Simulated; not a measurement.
# BeCo: magnetic states

The task, for BeCo: find which magnetic order is lowest, then compute exchange couplings.

Method: DFT PBE, scalar-relativistic, plane waves, PAW for the base; runs at other levels say so in their headings and inputs.

1 further run of the same task is left out (set aside as unsound or not needed).

## 1. The structure to begin with

It takes space group Pm-3m (No. 221, cubic). The conventional cell has a = 2.606 Å, b = 2.606 Å, c = 2.606 Å, α = 90.00°, β = 90.00°, γ = 90.00°. Be (site symmetry m-3m) has 8 Co at 2.26 Å as nearest neighbours. Around Co (site symmetry m-3m) lie 8 Be at 2.26 Å.

Coordinates:

```
CELL_PARAMETERS angstrom
2.60600 0.00000 0.00000
0.00000 2.60600 0.00000
0.00000 0.00000 2.60600
ATOMIC_POSITIONS crystal
Be 0.00000 0.00000 0.00000
Co 0.50000 0.50000 0.50000
```

Source of the structure: the Crystallography Open Database. It is taken as it stands there.

## 2. The base input

input.yaml

```yaml
crystal:
  lattice:
    - [2.606, 0.0, 0.0]
    - [0.0, 2.606, 0.0]
    - [0.0, 0.0, 2.606]
  atoms:
    - { symbol: Be, position: [0.0, 0.0, 0.0] }
    - { symbol: Co, position: [0.5, 0.5, 0.5], spin: 0.49 }
basis:
  ecutwfc: 420
kpoints:
  mp_grid: { grid: [16, 16, 16] }
hamiltonian:
  xc: pbe
scf:
  occupations: { method: gaussian, width: 0.1 }
output:
  forces: true
  stress: true
  eigenvalues: true
  populations: true
magnetization:
  spin_polarized: true
```


## 3. Relaxation, start: no spin polarisation

input.yaml

```yaml
crystal:
  lattice:
    - [2.606, 0.0, 0.0]
    - [0.0, 2.606, 0.0]
    - [0.0, 0.0, 2.606]
  atoms:
    - { symbol: Be, position: [0.0, 0.0, 0.0] }
    - { symbol: Co, position: [0.5, 0.5, 0.5] }
basis:
  ecutwfc: 420
kpoints:
  mp_grid: { grid: [16, 16, 16] }
hamiltonian:
  xc: pbe
scf:
  occupations: { method: gaussian, width: 0.1 }
  lower_state_search: "off"
output:
  forces: true
  stress: true
  eigenvalues: true
relax:
  adjacent_minimum: "off"
  f_tol: 0.01
  max_steps: 60
  cell: { stress_tol: 0.05 }
```

Run with:

```sh
dft run input.yaml --threads 1 --pin off --max-ram 2560MiB --backend cpu --events-out ev --progress --plain --runs-dir out
```

The program printed:

```text
Warning: RAYON_NUM_THREADS=1 ignored (pool sized by the plan → 1); use --threads N
Engine: dft, aarch64-unknown-linux-gnu
Pseudopotentials: kind: paw
Pseudopotential: Be, paw, valence charge 2, recommended cutoff 420 eV (normal), Be.paw
Pseudopotential: Co, paw, valence charge 17, recommended cutoff 420 eV (normal), Co.paw
Functional definition: PBE
  parameter kappa = 0.804
  parameter beta = 0.06672455060314922
  exchange = pbe_x(kappa = kappa, mu = beta*pi^2/3)
  correlation = pbe_c(beta = beta)
Crystal: 2 atoms, lattice volume = 17.698 Å³
Basis set: ecut = 420 eV, 341 PW (Γ), exchange–correlation on 36×36×36 points (8 copies of the dense FFT grid, shifted against one another)
Bands: 14, of which v1, the nominal top of the filled ones, is band 10 counted from 1 (9 counted from 0)
Symmetry: 48 space group operations
Space group: Pm-3m (ITA 221), of the structure as read, at distance tolerance 2.6e-5 Å
k-points: 165 of 4096
Non-local potential: Be, projectors of the file, l = 0: 2, l = 1: 2, l = 2: 1
Non-local potential: Co, projectors of the file, l = 0: 3, l = 1: 2, l = 2: 3, l = 3: 1
PAW form: soft (Blöchl's): semilocal exchange-correlation on the pseudo side does not see the compensation charge
PAW one-centre angular grid: Be, 110 points (default); XC on 64 Gauss nodes
PAW one-centre angular grid: Co, 590 points (default); XC on 64 Gauss nodes
Initial density: superposition of atomic densities (neutral atoms: chi_scale 0, normalization atom), corrected by the library's trained network
Initial wavefunctions: pseudopotential atomic-orbital guess
Functional: x = pbe(κ = 0.804, μ = 0.2195149727645171), c = pbe(β = 0.06672455060314922)
SCF iter   1: F=—  HF=-5219.506827 eV  |F-HF|=—  |Δ(HF+E_count)|=         —  Δρ=1.57e-3  dr2=1.83e-4  ethr=1.77e-3  ⟨swp⟩=5.0  Hψ=11900  notcnv=0
preconditioner: auto → none  [metal: Δε(μ)=0.004 eV  Ē_g=9.847 eV  σ=0.100 eV  W_gap=0.02  n_scr=6 (ndim 8)  ℏωp=29.3 eV  f_vac=0.000  D(μ)=2.57/eV (n_scr^D=32)  sad-step TF]
SCF iter   2: F=—  HF=-5219.506959 eV  |F-HF|=—  |Δ(HF+E_count)|=   1.32e-4  Δρ=9.77e-4  dr2=7.26e-5  ethr=9.61e-7  ⟨swp⟩=2.4  Hψ=5165  notcnv=0
SCF iter   3: F=—  HF=-5219.506875 eV  |F-HF|=—  |Δ(HF+E_count)|=   8.40e-5  Δρ=4.20e-4  dr2=1.45e-5  ethr=3.82e-7  ⟨swp⟩=2.3  Hψ=3356  notcnv=0
SCF iter   4: F=—  HF=-5219.506872 eV  |F-HF|=—  |Δ(HF+E_count)|=   2.54e-6  Δρ=1.36e-4  dr2=1.35e-6  ethr=7.61e-8  ⟨swp⟩=1.0  Hψ=2282  notcnv=0
iter 5 did not close the SCF: its close was put off for the readings that it lacked (scf_convergence_deferred on its scf_iter line)
SCF iter   5: F=-5219.506872 eV  HF=-5219.506872 eV  |F-HF|=5.58e-8  |Δ(HF+E_count)|=   1.70e-7  Δρ=3.21e-5  dr2=7.68e-8  ethr=7.09e-9  ⟨swp⟩=1.0  Hψ=2290  notcnv=0
SCF iter   6: F=-5219.506872 eV  HF=-5219.506872 eV  |F-HF|=2.08e-10  |Δ(HF+E_count)|=   6.99e-9  Δρ=2.09e-6  dr2=4.05e-10  ethr=4.04e-10  ⟨swp⟩=2.6  Hψ=7892  notcnv=0
SCF 1 converged in 6 iterations: F = -5219.506872 eV  dr2 = 4.05e-10
relax step   1: F+E_penalty+E_count = -5219.50687203 eV  Δ(F+E_penalty+E_count) = +0.000e0 eV  max|allowed force component| = 1.081e-29 eV/Å  Δτ_max = 0.0000 Å  P = -3.367 GPa  Ω = 17.698 Å³  (6 SCF iters, dr2 threshold 1.00e-7 eV, accepted)
Crystal: 2 atoms, lattice volume = 17.543 Å³
Initial density: handed on by an earlier stage of this run
Initial wavefunctions: those handed on with the density
iter 1 solved again at ethr=6.24e-6 eV; its pass at ethr=3.10e-3 eV (dr2=1.19e-3 eV) is discarded
SCF iter   1: F=—  HF=-5219.509643 eV  |F-HF|=—  |Δ(HF+E_count)|=         —  Δρ=3.17e-3  dr2=1.34e-3  ethr=6.24e-6  ⟨swp⟩=2.0  Hψ=13300  notcnv=0
preconditioner: auto → none  [metal: Δε(μ)=0.016 eV  Ē_g=9.908 eV  σ=0.100 eV  W_gap=0.09  n_scr=6 (ndim 8)  ℏωp=29.4 eV  f_vac=0.000  D(μ)=2.54/eV (n_scr^D=32)]
SCF iter   2: F=—  HF=-5219.509476 eV  |F-HF|=—  |Δ(HF+E_count)|=   1.67e-4  Δρ=7.52e-4  dr2=8.66e-5  ethr=6.24e-6  ⟨swp⟩=1.0  Hψ=2312  notcnv=0
SCF iter   3: F=—  HF=-5219.509428 eV  |F-HF|=—  |Δ(HF+E_count)|=   4.78e-5  Δρ=7.74e-5  dr2=3.01e-7  ethr=4.56e-7  ⟨swp⟩=1.1  Hψ=2325  notcnv=0
iter 4 did not close the SCF: its close was put off for the readings that it lacked (scf_convergence_deferred on its scf_iter line)
SCF iter   4: F=-5219.509428 eV  HF=-5219.509428 eV  |F-HF|=6.23e-9  |Δ(HF+E_count)|=   3.54e-7  Δρ=1.23e-5  dr2=5.10e-9  ethr=1.58e-9  ⟨swp⟩=2.1  Hψ=3207  notcnv=0
iter 5 did not close the SCF: its close was put off for the readings that it lacked (scf_convergence_deferred on its scf_iter line)
SCF iter   5: F=-5219.509428 eV  HF=-5219.509428 eV  |F-HF|=9.46e-11  |Δ(HF+E_count)|=   6.93e-9  Δρ=1.06e-6  dr2=1.79e-10  ethr=2.68e-11  ⟨swp⟩=2.4  Hψ=3585  notcnv=0
SCF iter   6: F=-5219.509428 eV  HF=-5219.509428 eV  |F-HF|=1.82e-12  |Δ(HF+E_count)|=  1.46e-11  Δρ=2.86e-7  dr2=8.24e-12  ethr=1.00e-12  ⟨swp⟩=1.0  Hψ=5312  notcnv=0
SCF 2 converged in 6 iterations: F = -5219.509428 eV  dr2 = 8.24e-12
relax step   2: F+E_penalty+E_count = -5219.50942817 eV  Δ(F+E_penalty+E_count) = -2.556e-3 eV  max|allowed force component| = 7.420e-30 eV/Å  Δτ_max = 0.0000 Å  P = -1.684 GPa  Ω = 17.543 Å³  energy of the carried Pulay correction = +1.044e-4 eV  (6 SCF iters, dr2 threshold 2.00e-7 eV, accepted)
Crystal: 2 atoms, lattice volume = 17.390 Å³
iter 1 solved again at ethr=6.12e-6 eV; its pass at ethr=3.10e-3 eV (dr2=1.16e-3 eV) is discarded
SCF iter   1: F=—  HF=-5219.510532 eV  |F-HF|=—  |Δ(HF+E_count)|=         —  Δρ=3.14e-3  dr2=1.31e-3  ethr=6.12e-6  ⟨swp⟩=2.0  Hψ=13304  notcnv=0
preconditioner: auto → none  [metal: Δε(μ)=0.016 eV  Ē_g=9.983 eV  σ=0.100 eV  W_gap=0.09  n_scr=6 (ndim 8)  ℏωp=29.5 eV  f_vac=0.000  D(μ)=2.51/eV (n_scr^D=32)]
SCF iter   2: F=—  HF=-5219.510369 eV  |F-HF|=—  |Δ(HF+E_count)|=   1.64e-4  Δρ=7.38e-4  dr2=8.30e-5  ethr=6.12e-6  ⟨swp⟩=1.0  Hψ=2311  notcnv=0
SCF iter   3: F=—  HF=-5219.510318 eV  |F-HF|=—  |Δ(HF+E_count)|=   5.08e-5  Δρ=7.67e-5  dr2=3.22e-7  ethr=4.37e-7  ⟨swp⟩=1.1  Hψ=2322  notcnv=0
iter 4 did not close the SCF: its close was put off for the readings that it lacked (scf_convergence_deferred on its scf_iter line)
SCF iter   4: F=-5219.510318 eV  HF=-5219.510318 eV  |F-HF|=5.24e-9  |Δ(HF+E_count)|=   3.34e-7  Δρ=1.31e-5  dr2=7.14e-9  ethr=1.69e-9  ⟨swp⟩=2.1  Hψ=3154  notcnv=0
iter 5 did not close the SCF: its close was put off for the readings that it lacked (scf_convergence_deferred on its scf_iter line)
SCF iter   5: F=-5219.510318 eV  HF=-5219.510318 eV  |F-HF|=8.64e-11  |Δ(HF+E_count)|=   6.60e-9  Δρ=1.11e-6  dr2=1.62e-10  ethr=3.76e-11  ⟨swp⟩=2.3  Hψ=3467  notcnv=0
SCF iter   6: F=-5219.510318 eV  HF=-5219.510318 eV  |F-HF|=0.00e0  |Δ(HF+E_count)|=  1.82e-12  Δρ=2.64e-7  dr2=6.20e-12  ethr=1.00e-12  ⟨swp⟩=1.0  Hψ=5313  notcnv=0
SCF 3 converged in 6 iterations: F = -5219.510318 eV  dr2 = 6.20e-12
relax step   3: F+E_penalty+E_count = -5219.51031810 eV  Δ(F+E_penalty+E_count) = -8.899e-4 eV  max|allowed force component| = 1.367e-29 eV/Å  Δτ_max = 0.0000 Å  P = +0.045 GPa  Ω = 17.390 Å³  energy of the carried Pulay correction = +2.080e-4 eV  (6 SCF iters, dr2 threshold 2.00e-7 eV, accepted)
Initial wavefunctions: pseudopotential atomic-orbital guess (no wavefunctions were taken with the density)
iter 1 solved again at ethr=4.81e-8 eV; its pass at ethr=3.10e-3 eV (dr2=9.14e-6 eV) is discarded
SCF iter   1: F=—  HF=-5219.510153 eV  |F-HF|=—  |Δ(HF+E_count)|=         —  Δρ=9.53e-5  dr2=2.37e-7  ethr=4.81e-8  ⟨swp⟩=3.0  Hψ=18038  notcnv=0
preconditioner: auto → none  [metal: Δε(μ)=0.004 eV  Ē_g=9.999 eV  σ=0.100 eV  W_gap=0.02  n_scr=6 (ndim 8)  ℏωp=29.5 eV  f_vac=0.000  D(μ)=2.50/eV (n_scr^D=32)]
SCF iter   2: F=—  HF=-5219.510125 eV  |F-HF|=—  |Δ(HF+E_count)|=   2.79e-5  Δρ=4.39e-5  dr2=4.58e-8  ethr=1.25e-9  ⟨swp⟩=2.1  Hψ=2864  notcnv=0
SCF iter   3: F=—  HF=-5219.510125 eV  |F-HF|=—  |Δ(HF+E_count)|=   5.13e-9  Δρ=1.91e-6  dr2=4.09e-10  ethr=2.41e-10  ⟨swp⟩=2.0  Hψ=2475  notcnv=0
iter 4 did not close the SCF: its close was put off for the readings that it lacked (scf_convergence_deferred on its scf_iter line)
SCF iter   4: F=-5219.510125 eV  HF=-5219.510125 eV  |F-HF|=1.82e-12  |Δ(HF+E_count)|=  6.37e-12  Δρ=3.90e-7  dr2=9.44e-12  ethr=2.16e-12  ⟨swp⟩=2.2  Hψ=2847  notcnv=0
iter 5 did not close the SCF: its close was put off for the readings that it lacked (scf_convergence_deferred on its scf_iter line)
SCF iter   5: F=-5219.510125 eV  HF=-5219.510125 eV  |F-HF|=9.09e-13  |Δ(HF+E_count)|=    0.00e0  Δρ=7.05e-8  dr2=3.76e-13  ethr=1.00e-12  ⟨swp⟩=1.0  Hψ=2310  notcnv=0
iter 6 did not close the SCF: its close was put off for the readings that it lacked (scf_convergence_deferred on its scf_iter line)
SCF iter   6: F=-5219.510125 eV  HF=-5219.510125 eV  |F-HF|=9.09e-13  |Δ(HF+E_count)|=    0.00e0  Δρ=1.34e-8  dr2=2.03e-14  ethr=1.00e-12  ⟨swp⟩=1.0  Hψ=2310  notcnv=0
iter 7 did not close the SCF: its close was put off for the readings that it lacked (scf_convergence_deferred on its scf_iter line)
SCF iter   7: F=-5219.510125 eV  HF=-5219.510125 eV  |F-HF|=0.00e0  |Δ(HF+E_count)|=  9.09e-13  Δρ=2.42e-9  dr2=6.84e-16  ethr=1.00e-12  ⟨swp⟩=1.0  Hψ=2310  notcnv=0
SCF iter   8: F=-5219.510125 eV  HF=-5219.510125 eV  |F-HF|=0.00e0  |Δ(HF+E_count)|=    0.00e0  Δρ=3.11e-10  dr2=8.80e-18  ethr=1.00e-12  ⟨swp⟩=2.0  Hψ=6599  notcnv=0
SCF 4 converged in 8 iterations: F = -5219.510125 eV  dr2 = 8.80e-18
relax step   4: F+E_penalty+E_count = -5219.51012543 eV  Δ(F+E_penalty+E_count) = +1.927e-4 eV  max|allowed force component| = 7.354e-30 eV/Å  Δτ_max = 0.0000 Å  P = +0.029 GPa  Ω = 17.390 Å³  stress off target by 2.94e-2 GPa  SCF on the basis re-selected at this cell (its energy is not comparable with the rows above)  (8 SCF iters)
basis re-selected at this cell: Δ(F+E_penalty+E_count) = +1.927e-4 eV, ΔP = -0.016 GPa vs the last step (what re-selecting the basis moved, of the pressure what is left beyond the Pulay correction that the steps carried, after the strain that the cell walked since its last selection, with what the two solves' SCF thresholds leave and, on support functions, any second-order correction that the steps lacked; it is no measure of the basis error at this ecutwfc). This SCF's stress stands 2.94e-2 GPa from its target on what of the cell is left free (relax.cell.stress_tol is 5.00e-2 GPa) and its largest allowed force component is 7.35e-30 eV/Å (relax.f_tol is 1.00e-2 eV/Å): within both
SCF converged after 8 iterations
Free energy (F): -5219.510125 eV
Harris-Foulkes:  -5219.510125 eV  (|F-HF|=0.00e0)
Internal energy: -5219.497605 eV  (E = F + TS)
E sigma→0 (E₀):  -5219.503865 eV
Entropy (-TS):   -0.012520 eV (-6.260 meV/atom)
Fermi energy:    14.682730 eV
--- Per-component energies (eV) ---
  E_band       = -281.837543
  E_kinetic    = 478.417956
  E_local      = -3379.090018  (includes V_loc(G=0)·N_el)
  E_nonlocal   = 458.612881
  E_hartree    = 1439.732661
  E_xc         = -179.993796
  E_vxc        = -227.633896  (∫ρ·V_xc dr)
  E_paw        = -1575.383654  (= ΣΔE_a)
  E_vpaw       = -491.609935  (= ΣTr[D̂ρ^β])
  E_aug_tail   = 0.000147  (compensation charges beyond the density's cutoff)
  E_ewald      = -2461.793782
  E_smearing   = -0.012520  (= −TS)
  E_closure    = -0.000000  (closes the sum)
  Σ components = -5219.510125   (vs F -5219.510125, Δ=0.00e0)
--- Forces (eV/Å), atoms counted from 1 ---
  atom   1  Be    -0.00000000    -0.00000000     0.00000000
  atom   2  Co    -0.00000000     0.00000000     0.00000000
  max |Σ_I F_I| component: 1.47e-29 eV/Å
--- Stress (GPa, compression-positive) ---
        0.029395      -0.000000      -0.000000
       -0.000000       0.029395       0.000000
       -0.000000       0.000000       0.029395
  P = ⅓ Tr σ = 0.0294 GPa (0.294 kbar)
--- Band table (eV; the first three rows and the last of 165) ---
  k-point 0: bands = ["-79.7237", "-42.9571", "-42.9571", "-42.9571", "5.0825", "12.0418", "12.0418", "14.7230", "14.7230", "14.7230", "22.4219", "22.4219", "22.4219", "30.0028"]
  k-point 1: bands = ["-79.7233", "-42.9617", "-42.9567", "-42.9567", "5.1628", "12.0501", "12.0600", "14.6641", "14.6641", "14.7268", "21.9658", "22.5571", "22.5571", "30.0062"]
  k-point 2: bands = ["-79.7220", "-42.9748", "-42.9556", "-42.9556", "5.4012", "12.0660", "12.1123", "14.5037", "14.5037", "14.7377", "20.8911", "22.9469", "22.9469", "30.0165"]
  k-point 164: bands = ["-79.6901", "-43.0510", "-43.0510", "-43.0510", "10.8176", "10.8176", "10.8176", "15.4574", "15.4574", "21.4389", "21.4389", "21.4389", "22.0782", "22.0782"]
--- Relaxed structure (3 steps of the walk, 3 accepted, 1 SCFs on fresh bases) ---
  F+E_penalty+E_count = -5219.51012543 eV   max|allowed force component| = 7.354e-30 eV/Å   (the final SCF, on the basis selected at the relaxed cell)
  cell:  # Å, volume = 17.3902 Å³
    - [2.590807415081154, 4.012354050806742e-34, -4.81482486096809e-35]
    - [2.7284007545485834e-34, 2.590807415081154, 0.0]
    - [6.419766481290785e-35, 0.0, 2.590807415081154]
  atoms:
    - { symbol: Be, position: [1.4003126442232837e-48, -1.4434312827094385e-37, -9.622875217502795e-38] }
    - { symbol: Co, position: [0.5, 0.5, 0.5] }
```

Wall time 9.5 s (1 thread of Arm Neoverse V2, shared host); peak memory 0.33 GiB.

The steps of the relaxation:

| step | energy from step 1 (eV/cell) | largest force component (eV/Å) | pressure (GPa) | volume (Å³) |
| --- | --- | --- | --- | --- |
| 1 | 0.0000 | 0.0000 | -3.37 | 17.70 |
| 2 | -0.0026 | 0.0000 | -1.68 | 17.54 |
| 3 | -0.0034 | 0.0000 | 0.05 | 17.39 |
| 4 | -0.0033 | 0.0000 | 0.03 | 17.39 |

Step 1 is the start. Step 4 repeats the geometry before it on a plane-wave basis chosen anew for that cell, so its energy need not be comparable with the rows above.

|  | before | after | change |
| --- | --- | --- | --- |
| a (Å) | 2.606 | 2.591 | -0.6 % |
| b (Å) | 2.606 | 2.591 | -0.6 % |
| c (Å) | 2.606 | 2.591 | -0.6 % |
| volume (Å³/atom) | 8.85 | 8.70 | -1.7 % |
| shortest distance (Å) | 2.257 | 2.244 | -0.6 % |
| space group (0.01 Å) | Pm-3m | Pm-3m | same |

Forces and stress were held to the start's 48 operations: a distortion of lower symmetry was not tested.

Result: -2609.7519 eV/atom at zero smearing, volume 8.70 Å³/atom and no gap on the mesh.

(Continued in part 2 of 3.)
